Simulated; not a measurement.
Debugging a convergence test of the k-point mesh of Rb3Ba, space group I4/mmm (unnamed code through its Python package).

`run_kconv.py`
```python
import dft as az
import numpy as np
from tabulate import tabulate

XC = "pbe"
CUTOFF = 420
OCCUPATIONS = "fixed"
WIDTH_EV = 0.1


def main() -> None:
    vectors = np.array([
        [-3.371459, 3.371459, 7.371348],
        [3.371459, -3.371459, 7.371348],
        [3.371459, 3.371459, -7.371348],
    ])
    crystal = (
        az.Lattice.of(vectors)
        .atom("Rb", (0.75, 0.25, 0.5))
        .atom("Rb", (0.25, 0.75, 0.5))
        .atom("Rb", (0.5, 0.5, 0.0))
        .atom("Ba", (0.0, 0.0, 0.0))
    )

    model = (
        crystal.calculation()
        .functional(XC)
        .basis(CUTOFF)
        .occupations(OCCUPATIONS, width=WIDTH_EV)
    )

    rows = []
    for value in [(2, 2, 2), (3, 3, 3), (4, 4, 4), (5, 5, 5), (6, 6, 6)]:
        summary = model.kpoints(*value).run(threads=1, pin="off").report
        rows.append((value, summary["free_energy_ev"] / len(summary["lattice"]["sites"]), summary["n_iterations"], summary["n_kpoints"]))

    print(tabulate(rows, headers=["mesh", "F/atom (eV)", "iterations", "k-points"], floatfmt=".4f", tablefmt="github"))

    for row in rows[:-1]:
        shift = 1000 * (row[1] - rows[-1][1])
        print(f"{row[0]}: {shift:+.2f} meV/atom" + ("  (within 5 meV)" if abs(shift) < 5 else ""))


if __name__ == "__main__":
    main()
```

```console
$ python run_kconv.py
Traceback (most recent call last):
  File "run_kconv.py", line 45, in <module>
    main()
    ~~~~^^
  File "run_kconv.py", line 34, in main
    summary = model.kpoints(*value).run(threads=1, pin="off").report
              ~~~~~~~~~~~~~~~~~~~~~~~~~^^^^^^^^^^^^^^^^^^^^^^
  ...
dft.RefusalError: inconsistent input (scf.occupations.method, magnetization): a σ = 0 step fill (method: fixed, or a smearing width below the step floor) cannot realise an odd electron count (37) without a locked total moment — the per-k integer fill puts the same N_el/2 bands in each spin channel; set magnetization.spin_polarized: true with magnetization.spin_locking.lock_magnetization: hard and an odd magnetization.initial_magnetization (the unpaired electron then fills one channel), or use a smearing method with a finite width, such as fermi_dirac
$ echo $?
1
```
(Library frames cut from the traceback.)

What is wrong, and how is it mended?

The change:

```diff
--- before
+++ after
@@ -6,3 +6,2 @@
 CUTOFF = 420
-OCCUPATIONS = "fixed"
 WIDTH_EV = 0.1
@@ -28,3 +27,3 @@
         .basis(CUTOFF)
-        .occupations(OCCUPATIONS, width=WIDTH_EV)
+        .occupations(az.OccupationsMethod.COLD, width=WIDTH_EV)
     )
```

After the fix:

`python run_kconv.py` gives:
```text
| mesh      |   F/atom (eV) |   iterations |   k-points |
|-----------|---------------|--------------|------------|
| (2, 2, 2) |    -3937.7840 |            7 |          4 |
| (3, 3, 3) |    -3937.7388 |            7 |          6 |
| (4, 4, 4) |    -3937.7542 |            7 |         13 |
| (5, 5, 5) |    -3937.7611 |            7 |         18 |
| (6, 6, 6) |    -3937.7595 |            7 |         30 |
(2, 2, 2): -24.48 meV/atom
(3, 3, 3): +20.70 meV/atom
(4, 4, 4): +5.38 meV/atom
(5, 5, 5): -1.52 meV/atom  (within 5 meV)
```

Reading the output:
- The structure comes from a database of computed cells and needn't be a stable or known phase.
- Shifts are counted from the finest mesh, which is itself no proven limit.
- It ran for 24 s on 1 thread of Arm Neoverse V1, with other jobs on the host, peak memory 0.64 GiB.
